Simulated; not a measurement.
# TiO: C on a O site, part 2 of 3

What does C on a O site do to the electrons of TiO (P-62m host)? The defect is relaxed in a supercell and its densities are compared with the perfect crystal's.

DFT PBE, scalar-relativistic, plane waves, PAW.

### Step 4. The neutral defect

Input file input.yaml:

```yaml
crystal:
  lattice:
    - [7.483632, 4.320677, 0.0]
    - [-7.483632, 4.320677, 0.0]
    - [0.0, 0.0, 8.61994]
  atoms:
    - { symbol: Ti, position: [0.0009344748, 0.3339974618, 0.1623086412], spin: 0.2 }
    - { symbol: Ti, position: [-0.000938318, 0.3322630553, 0.5000171618] }
    - { symbol: Ti, position: [0.0008567859, 0.3339481676, 0.8377031439], spin: 0.2 }
    - { symbol: Ti, position: [0.3346543181, 0.0019351086, 0.1663034058] }
    - { symbol: Ti, position: [0.3329928165, -1.55469e-05, 0.5000696563] }
    - { symbol: Ti, position: [0.3345516659, 0.0021147738, 0.8338725925] }
    - { symbol: Ti, position: [0.6641476798, 0.6664261028, 0.166874626] }
    - { symbol: Ti, position: [0.6662293119, 0.6664462722, 0.5000981886] }
    - { symbol: Ti, position: [0.6642705952, 0.6663905121, 0.8333074567] }
    - { symbol: Ti, position: [0.0007927046, 0.6669286019, 0.1621958236], spin: 0.2 }
    - { symbol: Ti, position: [-0.0008207966, 0.666789994, 0.5000564216] }
    - { symbol: Ti, position: [0.0007979944, 0.6669282046, 0.8377650299], spin: 0.2 }
    - { symbol: Ti, position: [0.3348713242, 0.3328587685, 0.166293807] }
    - { symbol: Ti, position: [0.3329044155, 0.3331338483, 0.500046907] }
    - { symbol: Ti, position: [0.3347048411, 0.3326888834, 0.8338163337] }
    - { symbol: Ti, position: [0.6640308095, -0.0020815377, 0.1668929685] }
    - { symbol: Ti, position: [0.6663206732, -0.0001127018, 0.5000741095] }
    - { symbol: Ti, position: [0.6641998124, -0.0019855794, 0.8333360408] }
    - { symbol: Ti, position: [-0.0028928587, -0.0012101313, 0.0002623976] }
    - { symbol: Ti, position: [6.08073e-05, 4.10855e-05, 0.3340201675] }
    - { symbol: Ti, position: [-5.20253e-05, -4.71536e-05, 0.6662049689] }
    - { symbol: Ti, position: [0.3329585717, 0.6665520125, 0.0001909899], spin: 0.2 }
    - { symbol: Ti, position: [0.3311986218, 0.6656930672, 0.333549975] }
    - { symbol: Ti, position: [0.3313973484, 0.6657163544, 0.6668693857] }
    - { symbol: Ti, position: [0.6753131079, 0.3376952985, 0.0001711982] }
    - { symbol: Ti, position: [0.6679786261, 0.3340726035, 0.3336120203] }
    - { symbol: Ti, position: [0.667762367, 0.333853617, 0.6664417662] }
    - { symbol: C, position: [0.0666404663, 0.5333463354, 1.604e-06], spin: 0.2 }
    - { symbol: O, position: [0.0685370673, 0.5343426097, 0.3337282978] }
    - { symbol: O, position: [0.0686491799, 0.5343365545, 0.6660934036] }
    - { symbol: O, position: [0.4101138654, 0.2050595769, 3.1999e-05] }
    - { symbol: O, position: [0.4054954319, 0.2027640735, 0.3334899632] }
    - { symbol: O, position: [0.4053621314, 0.202797601, 0.666646359] }
    - { symbol: O, position: [0.734363922, 0.8673959689, 0.0002121931] }
    - { symbol: O, position: [0.7371417779, 0.8686896236, 0.3335909961] }
    - { symbol: O, position: [0.7371175074, 0.8685611217, 0.6665910574] }
    - { symbol: O, position: [0.1315672241, 0.8742456072, 8.97747e-05] }
    - { symbol: O, position: [0.1323605733, 0.87001564, 0.3332241603] }
    - { symbol: O, position: [0.1322847354, 0.8701259295, 0.6668439923] }
    - { symbol: O, position: [0.4632804781, 0.5335519909, 1.94484e-05] }
    - { symbol: O, position: [0.463707438, 0.5354434029, 0.3336426458] }
    - { symbol: O, position: [0.4637196634, 0.5352370912, 0.6666916205] }
    - { symbol: O, position: [0.7950340607, 0.1947970838, 0.0002375062] }
    - { symbol: O, position: [0.7973173837, 0.2011919019, 0.3327192235] }
    - { symbol: O, position: [0.7972650405, 0.2011238205, 0.6673056724] }
    - { symbol: O, position: [0.1316808249, 0.2576366599, 0.000112272] }
    - { symbol: O, position: [0.1324456006, 0.2624389955, 0.3330375853] }
    - { symbol: O, position: [0.1322119268, 0.2622953691, 0.6668468469] }
    - { symbol: O, position: [0.4631653632, 0.9298047407, 9.22764e-05] }
    - { symbol: O, position: [0.4635551932, 0.9284786512, 0.3336529942] }
    - { symbol: O, position: [0.463550661, 0.9285709784, 0.6666955651] }
    - { symbol: O, position: [0.7950699292, 0.6004258116, 7.6951e-06] }
    - { symbol: O, position: [0.7973328058, 0.5964848788, 0.3326713788] }
    - { symbol: O, position: [0.7973408751, 0.5961458879, 0.6674008106] }
magnetization:
  spin_polarized: true
basis:
  ecutwfc: 420
  fft_grid_basis: typed
kpoints:
  mp_grid: { grid: [3, 3, 2] }
hamiltonian:
  xc: pbe
  pseudopotentials: { kind: paw }
scf:
  occupations: { method: gaussian, width: 0.05 }
output:
  forces: true
  stress: false
  eigenvalues: true
  bader: true
  write_density: true
  volumetric_format: npy
  populations: true
```

Command:

```console
dft run input.yaml --threads 8 --pin off --max-ram 16384MiB --backend cpu --events-out ev --progress --plain --runs-dir out
```

What it wrote:

```text
Warning: RAYON_NUM_THREADS=8 ignored (pool sized by the plan → 8); use --threads N
Engine: dft, aarch64-unknown-linux-gnu
Pseudopotentials: kind: paw
Pseudopotential: Ti, paw, valence charge 12, recommended cutoff 420 eV (normal), Ti.paw
Pseudopotential: C, paw, valence charge 4, recommended cutoff 420 eV (normal), C.paw
Pseudopotential: O, paw, valence charge 6, recommended cutoff 420 eV (normal), O.paw
Functional definition: PBE
  parameter kappa = 0.804
  parameter beta = 0.06672455060314922
  exchange = pbe_x(kappa = kappa, mu = beta*pi^2/3)
  correlation = pbe_c(beta = beta)
Crystal: 54 atoms, lattice volume = 557.440 Å³
Basis set: ecut = 420 eV, 10907 PW (Γ), exchange–correlation on 120×120×120 points (8 copies of the dense FFT grid, shifted against one another)
Bands: 297, of which v1, the nominal top of the filled ones, is band 242 counted from 1 (241 counted from 0)
Symmetry: 1 space group operations
Space group: P1 (ITA 1), of the structure as read, at distance tolerance 8.2e-5 Å
Magnetic group: BNS 1.1 (UNI 1), of the structure as read, at distance tolerance 8.2e-5 Å
k-points: 10 of 18 (time reversal used)
Non-local potential: Ti, projectors of the file, l = 0: 3, l = 1: 2, l = 2: 3, l = 3: 1
Non-local potential: C, projectors of the file, l = 0: 2, l = 1: 2, l = 2: 1
Non-local potential: O, projectors of the file, l = 0: 2, l = 1: 2, l = 2: 1
PAW form: soft (Blöchl's): semilocal exchange-correlation on the pseudo side does not see the compensation charge
PAW one-centre angular grid: Ti, 590 points (default); XC on 64 Gauss nodes
PAW one-centre angular grid: C, 110 points (default); XC on 64 Gauss nodes
PAW one-centre angular grid: O, 110 points (default); XC on 64 Gauss nodes
Initial density: superposition of atomic densities (chi_scale 0.1, normalization cell, long waves kept (reshape's long-wave potential 0.32 eV rms))
Starting moments: Σ|m| = 1.2 μB on 6 of 54 sites
Initial wavefunctions: pseudopotential atomic-orbital guess
Functional: x = pbe(κ = 0.804, μ = 0.2195149727645171), c = pbe(β = 0.06672455060314922)
SCF iter   1: F=—  HF=-82566.914650 eV  |F-HF|=—  |Δ(HF+E_count)|=         —  Δρ=5.75e-2 (↑5.57e-2 ↓5.75e-2)  dr2=1.34e2  dr2_m=9.79e-2  M=0.049 μB ∫|m|=0.177 μB  β_m=0.30  ethr=3.10e-3  ⟨swp⟩=6.0  Hψ=22559  notcnv=0
Mixer restart at iter 1: flushing history
preconditioner: auto → Kerker (q_TF=auto, 2.665 Å⁻¹)  [metal: Δε(μ)=0.002 eV  Ē_g=9.104 eV  σ=0.050 eV  W_gap=0.03  n_scr=198 (ndim 8)  ℏωp=25.7 eV  f_vac=0.000  D(μ)=15.53/eV (n_scr^D=108)]
spin=Collinear: Kerker preconditioning applied to the charge; magnetization (m = ρ↑ − ρ↓) channel mixes plain (no charge-response kernel on spin).
SCF iter   2: F=—  HF=-82563.485227 eV  |F-HF|=—  |Δ(HF+E_count)|=    3.43e0  Δρ=2.76e-2 (↑2.49e-2 ↓2.76e-2)  dr2=3.66e1  dr2_m=4.80e-2  M=0.051 μB ∫|m|=0.135 μB  β_m=0.33  ethr=3.10e-3  ⟨swp⟩=3.0  Hψ=15162  notcnv=0  defer=954
[... 15 lines left out ...]
SCF iter  18: F=—  HF=-82565.404828 eV  |F-HF|=—  |Δ(HF+E_count)|=   6.19e-8  Δρ=3.26e-6 (↑3.25e-6 ↓3.26e-6)  dr2=4.75e-7  dr2_m=5.19e-11  M=0.000 μB ∫|m|=0.000 μB  β_m=0.67  ethr=1.72e-10  ⟨swp⟩=2.0  Hψ=8440  notcnv=0  defer=915
SCF iter  19: F=—  HF=-82565.404828 eV  |F-HF|=—  |Δ(HF+E_count)|=   4.41e-9  Δρ=2.05e-6 (↑2.05e-6 ↓2.05e-6)  dr2=1.70e-7  dr2_m=9.19e-12  M=0.000 μB ∫|m|=0.000 μB  β_m=0.65  ethr=9.81e-11  ⟨swp⟩=2.0  Hψ=6654  notcnv=0  defer=915
SCF iter  20: F=-82565.404828 eV  HF=-82565.404828 eV  |F-HF|=7.37e-8  |Δ(HF+E_count)|=   4.76e-9  Δρ=1.40e-6 (↑1.40e-6 ↓1.40e-6)  dr2=8.58e-8  dr2_m=1.17e-12  M=0.000 μB ∫|m|=0.000 μB  ethr=2.07e-11  ⟨swp⟩=13.2  Hψ=32936  notcnv=0
SCF 1 converged in 20 iterations: F = -82565.404828 eV  dr2 = 8.58e-8
WARN: the starting moments were not kept: the SCF closed with an absolute magnetisation of 6.1e-6 μB, where they sum to 1.2 μB in size (6 sites). That is at most 0.1 of that sum. Measured as dr2_m measures the in/out step, that magnetisation stands 7.7e-13 eV from none, at or under the dr2_threshold of 1.0e-7 eV: it is no larger than a step whose dr2_m would equal this threshold. The system may hold no moment; this SCF shows only that its start led to no more than that. To try another start: raise the starting moments (crystal.atoms[].spin, magnetization.per_species, magnetization.initial_magnetization, or on a non-collinear deck that types none of these the spinor_matrix: blocks that start its atoms; where the total moment is fixed, keep their sum and leave initial_magnetization as it is; typed ones take the place of any that the run laid by itself, positive ones on a crystal's lanthanoids without a Hubbard term where scf.initial_density.shell_occupations: [] is typed) or, if the notice of its spin-set hold's release reads "site moments contracting" or "site moments show no strong build", lengthen the hold (scf.mixing.spin_hold: { on: { confirm: 4 } }). Each may lead to a state that holds a moment. A second SCF, from the converged charge density, with the starting moments and any scf.initial_density.shell_occupations laid on it anew, would have followed, and was not run: the deck does not ask for one (magnetization.retry_lost_moments is false, the default). To let it run, set magnetization.retry_lost_moments: true and run the deck again, where that key's refused combinations let it; where memory then withholds it, that run's warning says so.
SCF converged after 20 iterations
Magnetization: 0.0000 μB (242.0000 up, 242.0000 down)
Absolute magnetization: 0.0000 μB (∫|ρ↑−ρ↓|, with the PAW one-centre terms)
Spin contamination: 0.0000 ħ² per cell (⟨S²⟩ above its minimum at these occupations)
Per-site moments (μB) at R_I (Å): [(2.78204998742548e-7, 0.852309780833465), (-1.6425506176178919e-7, 0.8662619379359812), (2.8631028744423094e-7, 0.8523721741990359), (8.350018221067622e-8, 0.8619808345974483), (-1.061752777629839e-7, 0.8640604233103343), (8.845867357669721e-8, 0.862612138851905), (7.25510838374869e-8, 0.8573064936456317), (-7.960148137325712e-8, 0.8667863943904177), (5.717102861192549e-8, 0.8565283238283533), (2.8228561719128884e-7, 0.8521679878661825), (-1.469096812514778e-7, 0.8658527904314014), (2.83352094005113e-7, 0.8522584702477108), (7.731992825876116e-8, 0.862196941894612), (-9.275465720743573e-8, 0.8640898175581948), (8.707437877421605e-8, 0.8624340048325126), (6.186343396230138e-8, 0.8567397298043948), (-7.11775672444762e-8, 0.866557676218114), (4.688188708319701e-8, 0.8570767007054203), (-1.2406180156081936e-7, 0.7992706306535631), (2.6738221118355787e-8, 0.8098125468302196), (3.153263048390583e-8, 0.8093143529072707), (1.4870322238852977e-7, 0.8126765346638378), (-9.271192822237849e-8, 0.8108360039809299), (-1.0919896334153293e-7, 0.8111078235692618), (-1.1764270808058864e-7, 0.8117566545689996), (-1.0148612623695569e-8, 0.8095018380519355), (-1.0150115369802485e-8, 0.809537423562114), (7.789941656025077e-9, 0.8221238117671048), (-4.319456762983388e-8, 0.8108360039809299), (-4.1895579241492695e-8, 0.8111078235692618), (2.3312992287553292e-8, 0.8186697511197865), (1.187241819714586e-8, 0.8102853064551555), (1.0911530973826586e-8, 0.8100295515716691), (4.916786792043345e-8, 0.8110878756579959), (1.3704175139588589e-8, 0.8116321035675401), (1.2691281965084109e-8, 0.8113583522846076), (-1.7544333973648073e-8, 0.7997414712835554), (-1.8185772651367984e-8, 0.8098125468302196), (-1.949258847254136e-8, 0.8093143529072707), (-1.5536236603452404e-8, 0.8128885602994383), (1.6484102377005302e-8, 0.8111450167433898), (1.7544342347468024e-8, 0.8112748952318948), (-1.3510437443459056e-8, 0.8117566545689996), (-1.2725016763001811e-8, 0.8095018380519355), (-1.1908611366957701e-8, 0.809537423562114), (-1.7194254945576496e-8, 0.7992706306535631), (-1.9889376754036324e-8, 0.8100404464679699), (-1.933140856237392e-8, 0.8098634848070947), (-1.5162930652719002e-8, 0.8126765346638378), (1.6098753658884792e-8, 0.8112259890077289), (1.805693404034326e-8, 0.8114361203358494), (-1.2779610501303465e-8, 0.8121037074644211), (-1.2022151867042974e-8, 0.810100030855741), (-1.2585919081340905e-8, 0.809722237370122)]
Free energy (F): -82565.404828 eV
Harris-Foulkes:  -82565.404828 eV  (|F-HF|=7.37e-8)
Internal energy: -82565.392636 eV  (E = F + TS)
E sigma→0 (E₀):  -82565.398732 eV
Entropy (-TS):   -0.012191 eV (-0.226 meV/atom)
Fermi energy:    15.707083 eV
--- Per-component energies (eV) ---
  E_band       = -3279.232774
  E_kinetic    = 12097.225036
  E_local      = -26923.410268  (includes V_loc(G=0)·N_el)
  E_nonlocal   = 1471.667709
  E_hartree    = 10737.995928
  E_xc         = -4638.525249
  E_vxc        = -5857.847542  (∫ρ·V_xc dr)
  E_paw        = -32494.074078  (= ΣΔE_a)
  E_vpaw       = -5542.924688  (= ΣTr[D̂ρ^β])
  E_aug_tail   = 0.066707  (compensation charges beyond the density's cutoff)
  E_ewald      = -42816.338420
  E_smearing   = -0.012191  (= −TS)
  E_closure    = -0.000000  (closes the sum)
  Σ components = -82565.404828   (vs F -82565.404828, Δ=0.00e0)
--- Forces (eV/Å), atoms counted from 1 ---
  atom   1  Ti    -0.00798409     0.01092141     0.00916583
  atom   2  Ti    -0.00931687    -0.00096177    -0.00865667
  atom   3  Ti    -0.00500304     0.01391886     0.00003104
  atom   4  Ti    -0.01099029     0.00945339     0.00347438
  atom   5  Ti     0.01948441    -0.00181446     0.00331112
  atom   6  Ti     0.01675847     0.00128043    -0.00491092
  atom   7  Ti     0.00628520    -0.00199155    -0.00005762
  atom   8  Ti     0.01283187     0.01502618     0.00069260
  atom   9  Ti    -0.00271785    -0.00847405    -0.00267204
  atom  10  Ti     0.00967395     0.01626054     0.02385236
  atom  11  Ti    -0.01976624    -0.01376466    -0.00904599
  atom  12  Ti     0.01429916     0.01486858    -0.01341300
  atom  13  Ti     0.00080228    -0.00511586     0.00088072
  atom  14  Ti    -0.00518801     0.02300428    -0.00041065
  atom  15  Ti    -0.00983521     0.00389466     0.00376577
  atom  16  Ti     0.00063539     0.00669250     0.01087227
  atom  17  Ti    -0.00771676     0.00408721     0.00421384
  atom  18  Ti    -0.00647755    -0.00623265    -0.00694205
  atom  19  Ti     0.02219809    -0.00433248    -0.01358387
  atom  20  Ti    -0.00906099    -0.00231789     0.00145045
  atom  21  Ti    -0.01490026     0.00603792    -0.01186639
  atom  22  Ti    -0.00240699    -0.01289177    -0.00943936
  atom  23  Ti     0.00037291    -0.00065536    -0.00699177
  atom  24  Ti    -0.01573064    -0.01226559    -0.01326078
  atom  25  Ti     0.00094741     0.01045975    -0.01023072
  atom  26  Ti    -0.01007807     0.00466642     0.00890890
  atom  27  Ti     0.00067778     0.02088835    -0.00354814
  atom  28  C      0.00170421     0.00899336    -0.00067112
  atom  29  O      0.00994170     0.00886881    -0.00585522
  atom  30  O      0.00847331     0.01413441     0.03786798
  atom  31  O     -0.01274507    -0.00717804     0.00909066
  atom  32  O     -0.00525389     0.00347404    -0.01573045
  atom  33  O      0.00331869    -0.00421933     0.01047351
  atom  34  O      0.01475142     0.00049217    -0.00904261
  atom  35  O     -0.00049655    -0.00335786     0.00522467
  atom  36  O     -0.00849043    -0.00362606    -0.00215340
  atom  37  O     -0.00238258    -0.00047732    -0.00146028
  atom  38  O     -0.01114524    -0.00805191    -0.00897319
  atom  39  O      0.00715144    -0.01147596     0.01625174
  atom  40  O     -0.00705116    -0.01186071     0.00524234
  atom  41  O      0.00192239    -0.01175596    -0.01052547
  atom  42  O     -0.01242300    -0.00291433     0.00041142
  atom  43  O     -0.00466050    -0.00481367    -0.01354515
  atom  44  O      0.00792158    -0.00269877     0.00186139
  atom  45  O      0.00675558    -0.00052057     0.00530492
  atom  46  O      0.00636227     0.00365057    -0.00341465
  atom  47  O     -0.00241497    -0.01794724     0.00852755
  atom  48  O      0.00514570    -0.00283597     0.01277218
  atom  49  O     -0.00830464    -0.00930992    -0.00247192
  atom  50  O      0.01126504    -0.00013152    -0.00938658
  atom  51  O      0.01858150    -0.00343951     0.00282883
  atom  52  O     -0.00366892    -0.01464411     0.00639779
  atom  53  O      0.01727966    -0.01046197     0.00945330
  atom  54  O     -0.00935897     0.00141569    -0.00407155
  max |Σ_I F_I| component: 4.93e-5 eV/Å
--- Band table (eV; the first three rows and the last of 20) ---
[... 4 lines left out ...]
--- Löwdin populations: 54 sites ---
  site symbol       q [e]    m [muB]
     0     Ti     11.2073     0.0000
     1     Ti     11.1954    -0.0000
     2     Ti     11.2079     0.0000
     3     Ti     11.1917     0.0000
     4     Ti     11.1975    -0.0000
     5     Ti     11.1916     0.0000
     6     Ti     11.1983     0.0000
     7     Ti     11.2013    -0.0000
     8     Ti     11.1982     0.0000
     9     Ti     11.2075     0.0000
    10     Ti     11.1950    -0.0000
    11     Ti     11.2077     0.0000
    12     Ti     11.1917     0.0000
    13     Ti     11.1979    -0.0000
    14     Ti     11.1917     0.0000
    15     Ti     11.1983     0.0000
    16     Ti     11.2014    -0.0000
    17     Ti     11.1985     0.0000
    18     Ti     11.3786    -0.0000
    19     Ti     11.3646     0.0000
    20     Ti     11.3645     0.0000
    21     Ti     11.3886     0.0000
    22     Ti     11.3569    -0.0000
    23     Ti     11.3569    -0.0000
    24     Ti     11.3582    -0.0000
    25     Ti     11.3623     0.0000
    26     Ti     11.3622     0.0000
    27      C      4.8159    -0.0000
    28      O      6.6415    -0.0000
    29      O      6.6415    -0.0000
    30      O      6.6430     0.0000
    31      O      6.6409     0.0000
    32      O      6.6406     0.0000
    33      O      6.6385     0.0000
    34      O      6.6416     0.0000
    35      O      6.6415     0.0000
    36      O      6.6212    -0.0000
    37      O      6.6479    -0.0000
    38      O      6.6477    -0.0000
    39      O      6.6412    -0.0000
    40      O      6.6404     0.0000
    41      O      6.6406     0.0000
    42      O      6.6257    -0.0000
    43      O      6.6480    -0.0000
    44      O      6.6479    -0.0000
    45      O      6.6210    -0.0000
    46      O      6.6478    -0.0000
    47      O      6.6478    -0.0000
    48      O      6.6410    -0.0000
    49      O      6.6404     0.0000
    50      O      6.6408     0.0000
    51      O      6.6257    -0.0000
    52      O      6.6483    -0.0000
    53      O      6.6481    -0.0000
  spilling = 0.005500 (of n_electrons = 484.000000)
--- Bader charges: 54 sites ---
  site symbol  charge [e]  shift [e]    m [muB]
     0     Ti      1.5088     0.0000     0.0000
     1     Ti      1.4583     0.0001     0.0000
     2     Ti      1.5069     0.0000     0.0000
     3     Ti      1.4550     0.0001     0.0000
     4     Ti      1.4578     0.0001     0.0000
     5     Ti      1.4555     0.0001     0.0000
     6     Ti      1.4497     0.0002     0.0000
     7     Ti      1.4492     0.0001     0.0000
     8     Ti      1.4492     0.0002     0.0000
     9     Ti      1.5084     0.0000     0.0000
    10     Ti      1.4584     0.0001     0.0000
    11     Ti      1.5074     0.0000     0.0000
    12     Ti      1.4549     0.0001     0.0000
    13     Ti      1.4561     0.0001     0.0000
    14     Ti      1.4550     0.0001     0.0000
    15     Ti      1.4495     0.0002     0.0000
    16     Ti      1.4493     0.0001     0.0000
    17     Ti      1.4479     0.0002     0.0000
    18     Ti      1.1127     0.0022     0.0000
    19     Ti      1.1454     0.0019     0.0000
    20     Ti      1.1472     0.0019     0.0000
    21     Ti      1.2060     0.0015     0.0000
    22     Ti      1.1376     0.0018     0.0000
    23     Ti      1.1384     0.0018     0.0000
    24     Ti      1.1425     0.0017     0.0000
    25     Ti      1.1447     0.0019     0.0000
    26     Ti      1.1452     0.0019     0.0000
    27      C     -1.7872     0.0007     0.0000
    28      O     -1.3356     0.0006     0.0000
    29      O     -1.3356     0.0006     0.0000
    30      O     -1.3416     0.0006     0.0000
    31      O     -1.3439     0.0007     0.0000
    32      O     -1.3438     0.0007     0.0000
    33      O     -1.3419     0.0007     0.0000
    34      O     -1.3440     0.0007     0.0000
    35      O     -1.3443     0.0007     0.0000
    36      O     -1.3341     0.0009     0.0000
    37      O     -1.3454     0.0006     0.0000
    38      O     -1.3454     0.0006     0.0000
    39      O     -1.3435     0.0007     0.0000
    40      O     -1.3448     0.0007     0.0000
    41      O     -1.3448     0.0007     0.0000
    42      O     -1.3398     0.0008     0.0000
    43      O     -1.3457     0.0006     0.0000
    44      O     -1.3458     0.0006     0.0000
    45      O     -1.3340     0.0009     0.0000
    46      O     -1.3456     0.0006     0.0000
    47      O     -1.3456     0.0006     0.0000
    48      O     -1.3435     0.0007     0.0000
    49      O     -1.3448     0.0007     0.0000
    50      O     -1.3449     0.0007     0.0000
    51      O     -1.3399     0.0008     0.0000
    52      O     -1.3458     0.0006     0.0000
    53      O     -1.3458     0.0006     0.0000
  estimated error of the sums over rays = 9.0e-4 e
```

Run time: 5.2 min. Hardware: 8 threads of Arm Neoverse V2, shared host; peak memory 7.2 GiB.

Density of the defect cell less that of the perfect one in a lattice plane of the grid's cell (edges 8.64 and 8.64 Å, at 0.000 of the third edge), which holds Ti and C and O.

Ten even steps from '0' (-5.49 e/Å³) to '9' (0.97 e/Å³):
```
888898888888888888888898
889988888888888888888888
888778888888888888888888
887788888888888888888888
888888888888888888888888
888888888888888888888888
888888888888888888898888
886688888888888888987888
820488888888888888877888
623788888888888888888888
878888888888888888888888
888888888888888889988888
888888888888887789988888
888778888888887689888888
888898888889887788877888
889988887789888888888888
888888887788888888998888
888888888888888888888888
888888888888888888888888
888888888888888888888888
```
Columns run along the first of these edges and rows up along the second, over one cell in 24 and 20 even steps from the bottom left corner. Atoms in the plane (fractional): Ti at (1.00, 1.00), Ti at (0.33, 0.67), Ti at (0.68, 0.34), C at (0.07, 0.53), O at (0.41, 0.21), O at (0.73, 0.87), O at (0.13, 0.87), O at (0.46, 0.53), O at (0.80, 0.19), O at (0.13, 0.26), O at (0.46, 0.93), O at (0.80, 0.60).

(Part 2 of 3 ends here.)
